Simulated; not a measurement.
# Al3FeCo2: a trial structure relaxed, part 3 of 3

Where does this trial cell of Al3FeCo2 go when cell and atoms are let free?

DFT PBE, scalar-relativistic, plane waves, PAW. Earlier steps stand in the parts before.

### 4 Full relaxation

The end of the coarse run is made exact in the group found at a tolerance of 0.06 Å and reduced to its primitive cell.

The input, input.yaml:

```yaml
crystal:
  lattice:
    - [2.8569349338, 0.0, 0.0]
    - [0.0, 2.8569349338, 0.0]
    - [0.0, 0.0, 8.5775081828]
  atoms:
    - { symbol: Al, position: [0.0, 0.0, 0.8355230081] }
    - { symbol: Al, position: [0.0, 0.0, 0.1644769919] }
    - { symbol: Al, position: [0.0, 0.0, 0.5] }
    - { symbol: Fe, position: [0.5, 0.5, 0.0], spin: 0.49 }
    - { symbol: Co, position: [0.5, 0.5, 0.334665278] }
    - { symbol: Co, position: [0.5, 0.5, 0.665334722] }
basis:
  ecutwfc: 420
kpoints:
  mp_grid: { grid: [14, 14, 6] }
hamiltonian:
  xc: pbe
scf:
  occupations: { method: gaussian, width: 0.1 }
output:
  forces: true
  stress: true
  eigenvalues: true
  populations: true
magnetization:
  spin_polarized: true
relax:
  adjacent_minimum: "off"
  f_tol: 0.01
  max_steps: 80
  cell: { stress_tol: 0.05 }
```

The run is started by

```bash
$ dft run input.yaml --threads 1 --pin off --max-ram 2560MiB --backend cpu --events-out ev --progress --plain --runs-dir out
```

Log:

```text
Warning: RAYON_NUM_THREADS=1 ignored (pool sized by the plan → 1); use --threads N
Engine: dft, x86_64-unknown-linux-gnu
Pseudopotentials: kind: paw
Pseudopotential: Al, paw, valence charge 3, recommended cutoff 420 eV (normal), Al.paw
Pseudopotential: Fe, paw, valence charge 16, recommended cutoff 420 eV (normal), Fe.paw
Pseudopotential: Co, paw, valence charge 17, recommended cutoff 420 eV (normal), Co.paw
Functional definition: PBE
  parameter kappa = 0.804
  parameter beta = 0.06672455060314922
  exchange = pbe_x(kappa = kappa, mu = beta*pi^2/3)
  correlation = pbe_c(beta = beta)
Crystal: 6 atoms, lattice volume = 70.010 Å³
Basis set: ecut = 420 eV, 1385 PW (Γ), exchange–correlation on 40×40×120 points (8 copies of the dense FFT grid, shifted against one another)
Bands: 36, of which v1, the nominal top of the filled ones, is band 30 counted from 1 (29 counted from 0)
Symmetry: 16 space group operations
Space group: P4/mmm (ITA 123), of the structure as read, at distance tolerance 4.1e-5 Å
Magnetic group: BNS 123.339 (UNI 999), of the structure as read, at distance tolerance 4.1e-5 Å
k-points: 144 of 1176
Non-local potential: Al, projectors of the file, l = 0: 2, l = 1: 2, l = 2: 1
Non-local potential: Fe, projectors of the file, l = 0: 3, l = 1: 2, l = 2: 3, l = 3: 1
Non-local potential: Co, projectors of the file, l = 0: 3, l = 1: 2, l = 2: 3, l = 3: 1
PAW form: soft (Blöchl's): semilocal exchange-correlation on the pseudo side does not see the compensation charge
PAW one-centre angular grid: Al, 110 points (default); XC on 64 Gauss nodes
PAW one-centre angular grid: Fe, 590 points (default); XC on 64 Gauss nodes
PAW one-centre angular grid: Co, 590 points (default); XC on 64 Gauss nodes
Initial density: superposition of atomic densities (chi_scale 0.1, normalization cell)
Starting moments: Σ|m| = 0.49 μB on 1 of 6 sites
Initial wavefunctions: pseudopotential atomic-orbital guess
Functional: x = pbe(κ = 0.804, μ = 0.2195149727645171), c = pbe(β = 0.06672455060314922)
SCF iter   1: F=—  HF=-16344.395925 eV  |F-HF|=—  |Δ(HF+E_count)|=         —  Δρ=4.26e-2 (↑4.18e-2 ↓4.26e-2)  dr2=2.54e0  dr2_m=1.29e-2  M=0.511 μB ∫|m|=0.572 μB  β_m=0.30  ethr=3.10e-3  ⟨swp⟩=7.4  Hψ=42327  notcnv=0
Mixer restart at iter 1: flushing history
preconditioner: auto → Kerker (q_TF=auto, 2.652 Å⁻¹)  [metal: Δε(μ)=0.001 eV  Ē_g=5.422 eV  σ=0.100 eV  W_gap=0.00  n_scr=26 (ndim 8)  ℏωp=26.3 eV  f_vac=0.000  D(μ)=4.08/eV (n_scr^D=48)]
spin=Collinear: Kerker preconditioning applied to the charge; magnetization (m = ρ↑ − ρ↓) channel mixes plain (no charge-response kernel on spin).
SCF iter   2: F=—  HF=-16344.115206 eV  |F-HF|=—  |Δ(HF+E_count)|=   2.81e-1  Δρ=2.15e-2 (↑2.15e-2 ↓1.88e-2)  dr2=8.39e-1  dr2_m=9.95e-3  M=0.529 μB ∫|m|=0.593 μB  β_m=0.35  ethr=3.10e-3  ⟨swp⟩=2.3  Hψ=17152  notcnv=0  defer=376
SCF iter   3: F=—  HF=-16345.960657 eV  |F-HF|=—  |Δ(HF+E_count)|=    1.85e0  Δρ=1.68e-2 (↑1.68e-2 ↓1.48e-2)  dr2=7.86e-1  dr2_m=4.17e-3  M=0.514 μB ∫|m|=0.588 μB  β_m=0.65  ethr=1.42e-3  ⟨swp⟩=2.0  Hψ=12055  notcnv=0  defer=376
SCF iter   4: F=—  HF=-16348.322135 eV  |F-HF|=—  |Δ(HF+E_count)|=    2.36e0  Δρ=1.49e-2 (↑1.31e-2 ↓1.49e-2)  dr2=5.84e-1  dr2_m=1.39e-3  M=0.428 μB ∫|m|=0.571 μB  β_m=0.77  ethr=1.33e-3  ⟨swp⟩=2.4  Hψ=17862  notcnv=0  defer=367
SCF iter   5: F=—  HF=-16348.376957 eV  |F-HF|=—  |Δ(HF+E_count)|=   5.48e-2  Δρ=1.42e-2 (↑1.35e-2 ↓1.42e-2)  dr2=3.79e-1  dr2_m=9.18e-4  M=0.375 μB ∫|m|=0.550 μB  β_m=0.59  ethr=9.89e-4  ⟨swp⟩=2.4  Hψ=18054  notcnv=0  defer=347
SCF iter   6: F=—  HF=-16348.299197 eV  |F-HF|=—  |Δ(HF+E_count)|=   7.78e-2  Δρ=7.39e-3 (↑7.39e-3 ↓5.88e-3)  dr2=6.80e-2  dr2_m=7.74e-4  M=0.367 μB ∫|m|=0.549 μB  β_m=0.80  ethr=6.42e-4  ⟨swp⟩=2.1  Hψ=16447  notcnv=0  defer=350
SCF iter   7: F=—  HF=-16348.342457 eV  |F-HF|=—  |Δ(HF+E_count)|=         —  Δρ=2.49e-3 (↑2.49e-3 ↓1.53e-3)  dr2=4.66e-3  dr2_m=1.30e-3  M=0.352 μB ∫|m|=0.533 μB  β_m=0.80  ethr=1.15e-4  ⟨swp⟩=2.0  Hψ=16261  notcnv=0  defer=356
Mixer restart at iter 7: flushing history
SCF iter   8: F=—  HF=-16348.347701 eV  |F-HF|=—  |Δ(HF+E_count)|=   5.24e-3  Δρ=2.37e-3 (↑2.04e-3 ↓2.37e-3)  dr2=6.68e-3  dr2_m=6.58e-5  M=0.355 μB ∫|m|=0.535 μB  β_m=0.80  ethr=7.90e-6  ⟨swp⟩=2.0  Hψ=20261  notcnv=0  defer=354
SCF iter   9: F=—  HF=-16348.346203 eV  |F-HF|=—  |Δ(HF+E_count)|=   1.50e-3  Δρ=1.16e-3 (↑1.16e-3 ↓1.00e-3)  dr2=2.03e-3  dr2_m=7.65e-5  M=0.352 μB ∫|m|=0.531 μB  β_m=0.71  ethr=7.90e-6  ⟨swp⟩=2.0  Hψ=20148  notcnv=0  defer=351
SCF iter  10: F=—  HF=-16348.346252 eV  |F-HF|=—  |Δ(HF+E_count)|=   4.96e-5  Δρ=4.27e-4 (↑4.27e-4 ↓1.87e-4)  dr2=1.98e-4  dr2_m=1.61e-5  M=0.353 μB ∫|m|=0.531 μB  β_m=0.65  ethr=3.45e-6  ⟨swp⟩=2.0  Hψ=14126  notcnv=0  defer=350
SCF iter  11: F=—  HF=-16348.346256 eV  |F-HF|=—  |Δ(HF+E_count)|=   3.65e-6  Δρ=1.70e-4 (↑9.70e-5 ↓1.70e-4)  dr2=2.72e-5  dr2_m=1.18e-6  M=0.353 μB ∫|m|=0.531 μB  β_m=0.62  ethr=3.36e-7  ⟨swp⟩=2.0  Hψ=16045  notcnv=0  defer=350
SCF iter  12: F=—  HF=-16348.346325 eV  |F-HF|=—  |Δ(HF+E_count)|=   6.92e-5  Δρ=1.17e-4 (↑6.23e-5 ↓1.17e-4)  dr2=1.42e-5  dr2_m=7.33e-7  M=0.352 μB ∫|m|=0.531 μB  β_m=0.81  ethr=4.61e-8  ⟨swp⟩=2.0  Hψ=12297  notcnv=0  defer=350
SCF iter  13: F=—  HF=-16348.346325 eV  |F-HF|=—  |Δ(HF+E_count)|=   9.96e-8  Δρ=4.94e-5 (↑1.31e-5 ↓4.94e-5)  dr2=1.39e-6  dr2_m=4.58e-7  M=0.351 μB ∫|m|=0.530 μB  β_m=0.90  ethr=2.40e-8  ⟨swp⟩=2.0  Hψ=13785  notcnv=0  defer=350
SCF iter  14: F=—  HF=-16348.346325 eV  |F-HF|=—  |Δ(HF+E_count)|=   4.48e-8  Δρ=2.16e-5 (↑2.16e-5 ↓2.03e-5)  dr2=8.54e-7  dr2_m=6.86e-9  M=0.351 μB ∫|m|=0.529 μB  β_m=0.95  ethr=2.35e-9  ⟨swp⟩=2.0  Hψ=14497  notcnv=0  defer=350
SCF iter  15: F=—  HF=-16348.346326 eV  |F-HF|=—  |Δ(HF+E_count)|=   1.05e-7  Δρ=1.16e-5 (↑1.16e-5 ↓9.30e-6)  dr2=2.14e-7  dr2_m=9.96e-10  M=0.351 μB ∫|m|=0.529 μB  β_m=0.98  ethr=1.45e-9  ⟨swp⟩=2.1  Hψ=13210  notcnv=0  defer=350
SCF iter  16: F=—  HF=-16348.346326 eV  |F-HF|=—  |Δ(HF+E_count)|=   3.42e-9  Δρ=3.19e-6 (↑1.45e-6 ↓3.19e-6)  dr2=1.84e-8  dr2_m=6.97e-10  M=0.351 μB ∫|m|=0.529 μB  β_m=0.99  ethr=3.63e-10  ⟨swp⟩=2.0  Hψ=13959  notcnv=0  defer=350
iter 17 did not close the SCF: its close was put off until two iterations running show no level that it waits for move by more than its bar (scf_convergence_deferred on its scf_iter line)
SCF iter  17: F=-16348.346326 eV  HF=-16348.346326 eV  |F-HF|=5.86e-10  |Δ(HF+E_count)|=  5.46e-12  Δρ=6.13e-7 (↑6.13e-7 ↓5.22e-7)  dr2=5.86e-10  dr2_m=4.29e-11  M=0.351 μB ∫|m|=0.529 μB  β_m=0.99  ethr=3.12e-11  ⟨swp⟩=7.1  Hψ=33735  notcnv=0
iter 18 did not close the SCF: its close was put off until two iterations running show no level that it waits for move by more than its bar (scf_convergence_deferred on its scf_iter line)
SCF iter  18: F=-16348.346326 eV  HF=-16348.346326 eV  |F-HF|=5.49e-9  |Δ(HF+E_count)|=  1.27e-10  Δρ=1.56e-6 (↑8.13e-7 ↓1.56e-6)  dr2=5.66e-9  dr2_m=1.16e-10  M=0.351 μB ∫|m|=0.529 μB  β_m=1.00  ethr=1.00e-12  ⟨swp⟩=1.0  Hψ=25150  notcnv=0
iter 19 did not close the SCF: its close was put off until two iterations running show no level that it waits for move by more than its bar (scf_convergence_deferred on its scf_iter line)
SCF iter  19: F=-16348.346326 eV  HF=-16348.346326 eV  |F-HF|=2.27e-10  |Δ(HF+E_count)|=  1.40e-10  Δρ=3.66e-7 (↑3.08e-7 ↓3.66e-7)  dr2=2.48e-10  dr2_m=1.73e-12  M=0.351 μB ∫|m|=0.529 μB  β_m=0.99  ethr=1.00e-12  ⟨swp⟩=1.0  Hψ=24397  notcnv=0
SCF iter  20: F=-16348.346326 eV  HF=-16348.346326 eV  |F-HF|=1.38e-10  |Δ(HF+E_count)|=  1.27e-11  Δρ=2.30e-7 (↑1.59e-7 ↓2.30e-7)  dr2=1.51e-10  dr2_m=2.57e-12  M=0.351 μB ∫|m|=0.529 μB  ethr=1.00e-12  ⟨swp⟩=1.0  Hψ=21893  notcnv=0
SCF 1 converged in 20 iterations: F = -16348.346326 eV  dr2 = 1.51e-10
relax step   1: F+E_penalty+E_count = -16348.34632557 eV  Δ(F+E_penalty+E_count) = +0.000e0 eV  max|allowed force component| = 5.435e-2 eV/Å  Δτ_max = 0.0000 Å  P = +0.032 GPa  Ω = 70.010 Å³  (20 SCF iters, dr2 threshold 1.00e-7 eV, accepted)
[... 21 lines left out ...]
relax step   2: F+E_penalty+E_count = -16348.34658334 eV  Δ(F+E_penalty+E_count) = -2.578e-4 eV  max|allowed force component| = 2.936e-2 eV/Å  Δτ_max = 0.0026 Å  P = +0.020 GPa  Ω = 70.015 Å³  energy of the carried Pulay correction = -2.897e-6 eV  (12 SCF iters, dr2 threshold 1.85e-7 eV, accepted)
[... 15 lines left out ...]
relax step   3: F+E_penalty+E_count = -16348.34666206 eV  Δ(F+E_penalty+E_count) = -7.872e-5 eV  max|allowed force component| = 1.595e-3 eV/Å  Δτ_max = 0.0027 Å  P = +0.000 GPa  Ω = 70.022 Å³  energy of the carried Pulay correction = -7.630e-6 eV  (11 SCF iters, dr2 threshold 5.39e-8 eV, accepted)
[... 12 lines left out ...]
relax step   4: F+E_penalty+E_count = -16348.34666975 eV  Δ(F+E_penalty+E_count) = -7.684e-6 eV  max|allowed force component| = 1.590e-3 eV/Å  Δτ_max = 0.0000 Å  P = +0.000 GPa  Ω = 70.022 Å³  stress off target by 1.04e-2 GPa  SCF on the basis re-selected at this cell (its energy is not comparable with the rows above)  (7 SCF iters)
basis re-selected at this cell: Δ(F+E_penalty+E_count) = -7.684e-6 eV, ΔP = +0.000 GPa vs the last step (what re-selecting the basis moved, of the pressure what is left beyond the Pulay correction that the steps carried, after the strain that the cell walked since its last selection, with what the two solves' SCF thresholds leave and, on support functions, any second-order correction that the steps lacked; it is no measure of the basis error at this ecutwfc). This SCF's stress stands 1.04e-2 GPa from its target on what of the cell is left free (relax.cell.stress_tol is 5.00e-2 GPa) and its largest allowed force component is 1.59e-3 eV/Å (relax.f_tol is 1.00e-2 eV/Å): within both
SCF converged after 7 iterations
Magnetization: 0.3667 μB (29.6833 up, 29.3167 down)
Absolute magnetization: 0.5548 μB (∫|ρ↑−ρ↓|, with the PAW one-centre terms)
Spin contamination: 0.0337 ħ² per cell (⟨S²⟩ above its minimum at these occupations)
Per-site moments (μB) at R_I (Å): [(-0.008721713801384753, 1.0177191182501406), (-0.008721713801384794, 1.0177191182501408), (0.0009053067092077726, 1.0179461050378318), (0.43780719637641985, 1.0177191182501406), (-0.02716979346980148, 1.0179461050378318), (-0.027169793469801466, 1.0179461050378318)]
Free energy (F): -16348.346670 eV
Harris-Foulkes:  -16348.346670 eV  (|F-HF|=0.00e0)
Internal energy: -16348.327218 eV  (E = F + TS)
E sigma→0 (E₀):  -16348.336944 eV
Entropy (-TS):   -0.019452 eV (-3.242 meV/atom)
Fermi energy:    14.191677 eV
--- Per-component energies (eV) ---
  E_band       = -815.078976
  E_kinetic    = 1349.074041
  E_local      = -10105.446876  (includes V_loc(G=0)·N_el)
  E_nonlocal   = 1158.819406
  E_hartree    = 4368.377910
  E_xc         = -561.622959
  E_vxc        = -657.700522  (∫ρ·V_xc dr)
  E_paw        = -5803.726614  (= ΣΔE_a)
  E_vpaw       = -1296.581545  (= ΣTr[D̂ρ^β])
  E_aug_tail   = 0.000820  (compensation charges beyond the density's cutoff)
  E_ewald      = -6753.802946
  E_smearing   = -0.019452  (= −TS)
  E_closure    = -0.000000  (closes the sum)
  Σ components = -16348.346670   (vs F -16348.346670, Δ=0.00e0)
--- Forces (eV/Å), atoms counted from 1 ---
  atom   1  Al     0.00000000     0.00000000    -0.00015263
  atom   2  Al     0.00000000     0.00000000     0.00015263
  atom   3  Al    -0.00000000     0.00000000     0.00000000
  atom   4  Fe     0.00000000     0.00000000     0.00000000
  atom   5  Co     0.00000000     0.00000000    -0.00158977
  atom   6  Co     0.00000000     0.00000000     0.00158977
  max |Σ_I F_I| component: 2.17e-19 eV/Å
--- Stress (GPa, compression-positive) ---
       -0.005010       0.000000       0.000000
        0.000000      -0.005010       0.000000
        0.000000       0.000000       0.010423
  P = ⅓ Tr σ = 0.0001 GPa (0.001 kbar)
--- Band table (eV; the first three rows and the last of 288) ---
  k-point 0 ↑: bands = ["-80.3270", "-80.3253", "-72.2210", "-43.6649", "-43.6426", "-43.6134", "-43.6134", "-43.6116", "-43.6116", "-38.3047", "-38.2965", "-38.2965", "3.4628", "5.4907", "5.5195", "10.2724", "10.2857", "11.5402", "11.5496", "11.9200", "12.1658", "12.8817", "12.8817", "13.1137", "13.1137", "13.5976", "13.6598", "13.8138", "13.8138", "14.1035", "15.0750", "15.3822", "20.3696", "20.4447", "20.4447", "22.8922"]
[... 3 lines left out ...]
--- Relaxed structure (3 steps of the walk, 3 accepted, 1 SCFs on fresh bases) ---
  F+E_penalty+E_count = -16348.34666975 eV   max|allowed force component| = 1.590e-3 eV/Å   (the final SCF, on the basis selected at the relaxed cell)
  cell:  # Å, volume = 70.0224 Å³
    - [2.855562574025097, 0.0, 0.0]
    - [0.0, 2.855562574025097, 0.0]
    - [0.0, 0.0, 8.587243153601168]
  atoms:
    - { symbol: Al, position: [1.0972079080650872e-37, -5.486039540325436e-38, 0.8349032641559571] }
    - { symbol: Al, position: [-6.802689030003542e-37, 1.0972079080650864e-38, 0.16509673584404314] }
    - { symbol: Al, position: [2.413857397743192e-37, -5.486039540325437e-38, 0.5] }
    - { symbol: Fe, position: [0.5, 0.5, 0.0] }
    - { symbol: Co, position: [0.5, 0.5, 0.3347917740285282] }
    - { symbol: Co, position: [0.5, 0.5, 0.6652082259714718] }
--- Löwdin populations: 6 sites ---
  site symbol       q [e]    m [muB]
     0     Al      3.1602    -0.0213
     1     Al      3.1602    -0.0213
     2     Al      3.2030     0.0029
     3     Fe     15.7375     0.4571
     4     Co     16.6122    -0.0265
     5     Co     16.6122    -0.0265
  spilling = 0.008724 (of n_electrons = 59.000000)
```

Run time: 1.9 min. Hardware: 1 thread of Intel Xeon 6975P-C (Granite Rapids), shared host; peak memory 0.84 GiB.

Relaxation path:

| step | E - E(step 1) (eV/cell) | largest force component (eV/Å) | pressure (GPa) | volume (Å³) |
| --- | --- | --- | --- | --- |
| 1 | 0.0000 | 0.0543 | 0.03 | 70.01 |
| 2 | -0.0003 | 0.0294 | 0.02 | 70.01 |
| 3 | -0.0003 | 0.0016 | 0.00 | 70.02 |
| 4 | -0.0003 | 0.0016 | 0.00 | 70.02 |

Step 1 is the start. Step 4 repeats the geometry before it on a plane-wave basis chosen anew for that cell, so its energy need not be comparable with the rows above.

|  | before | after | change |
| --- | --- | --- | --- |
| a (Å) | 2.857 | 2.856 | 0.0 % |
| b (Å) | 2.857 | 2.856 | 0.0 % |
| c (Å) | 8.578 | 8.587 | +0.1 % |
| volume (Å³/atom) | 11.67 | 11.67 | 0.0 % |
| shortest distance (Å) | 2.464 | 2.467 | +0.1 % |
| space group (0.01 Å) | P4/mmm | P4/mmm | same |

Forces and stress were held to the start's 16 operations: a distortion of lower symmetry was not tested.

By site:

```csv
atom,moment in the atom's sphere (μB),Löwdin electrons
Al1,-0.01,3.16
Al2,-0.01,3.16
Al3,0.00,3.20
Fe4,0.44,15.74
Co5,-0.03,16.61
Co6,-0.03,16.61
```

The Löwdin counts miss 0.51 of the 59 electrons, which the atomic orbitals do not span, so they are no charges.

### 5 Variant: ecutrho_ratio 9, mp_grid.grid [11, 11, 5]

The input, input.yaml:

```yaml
crystal:
  lattice:
    - [2.855562574, 0.0, 0.0]
    - [0.0, 2.855562574, 0.0]
    - [0.0, 0.0, 8.5872431536]
  atoms:
    - { symbol: Al, position: [0.0, 0.0, 0.8349032642] }
    - { symbol: Al, position: [0.0, 0.0, 0.1650967358] }
    - { symbol: Al, position: [0.0, 0.0, 0.5] }
    - { symbol: Fe, position: [0.5, 0.5, 0.0], spin: 0.49 }
    - { symbol: Co, position: [0.5, 0.5, 0.334791774] }
    - { symbol: Co, position: [0.5, 0.5, 0.665208226] }
basis:
  ecutwfc: 420
  ecutrho_ratio: 9
kpoints:
  mp_grid: { grid: [11, 11, 5] }
hamiltonian:
  xc: pbe
scf:
  occupations: { method: gaussian, width: 0.1 }
output:
  forces: true
  eigenvalues: true
  stress: true
magnetization:
  spin_polarized: true
```

The run is started by

```bash
$ dft run input.yaml --threads 1 --pin off --max-ram 2560MiB --backend cpu --events-out ev --progress --plain --runs-dir out
```

Log, cut to the lines that bear on the results:

```text
Warning: RAYON_NUM_THREADS=1 ignored (pool sized by the plan → 1); use --threads N
[...]
Pseudopotentials: kind: paw
Pseudopotential: Al, paw, valence charge 3, recommended cutoff 420 eV (normal), Al.paw
Pseudopotential: Fe, paw, valence charge 16, recommended cutoff 420 eV (normal), Fe.paw
Pseudopotential: Co, paw, valence charge 17, recommended cutoff 420 eV (normal), Co.paw
Functional definition: PBE
[...]
Crystal: 6 atoms, lattice volume = 70.022 Å³
[...]
  atom   3  Al     0.00000000     0.00000000     0.00000000
  atom   4  Fe     0.00000000     0.00000000     0.00000000
  atom   5  Co     0.00000000     0.00000000    -0.00573617
  atom   6  Co     0.00000000     0.00000000     0.00573617
[...]
--- Stress (GPa, compression-positive) ---
       -0.084785       0.000000       0.000000
        0.000000      -0.084785       0.000000
        0.000000       0.000000       0.096936
  P = ⅓ Tr σ = -0.0242 GPa (-0.242 kbar)
--- Band table (eV; the first three rows and the last of 126) ---
[...]
```

It took 15 s on 1 thread of Intel Xeon 6975P-C (Granite Rapids), shared host; peak memory 0.68 GiB.

```csv
run,ending,energy change,pressure (GPa),gap (eV),abs. moment (μB),force (eV/Å),cycles,time
step 4,converged,0,0.0,0.00,0.55,0.00,-,1.9 min
variant,converged,-0.5 meV/atom,0.0,0.00,0.58,0.01,16,15 s
```

Changing the numerical grids and k-point mesh hardly moves the energy: -0.5 meV/atom.

### 6 Summary of results

This closing draws on all 3 parts. Changes of volume or cell count from the first structure of part 1.

```
                              quantity                                                                      value
symmetry at the end (tolerance 0.05 Å)                                               space group P4/mmm (No. 123)
                     conventional cell  a = 2.856 Å, b = 2.856 Å, c = 8.587 Å, α = 90.00°, β = 90.00°, γ = 90.00°
                                volume                                                              11.67 Å³/atom
              energy over the elements                                                              -0.51 eV/atom
                       gap on the mesh                                                               none (metal)
                          total moment                                                               0.37 μB/cell
```

The space group P4/mmm (No. 123) is kept, and the volume per atom shrinks by 11.5 % from the first guess. A negative formation energy is needed for stability but isn't enough; other structures and compounds were not set against it here. No finished test with a distortion of lower symmetry is shown, so the end may be a saddle point. Other magnetic orders were not searched.
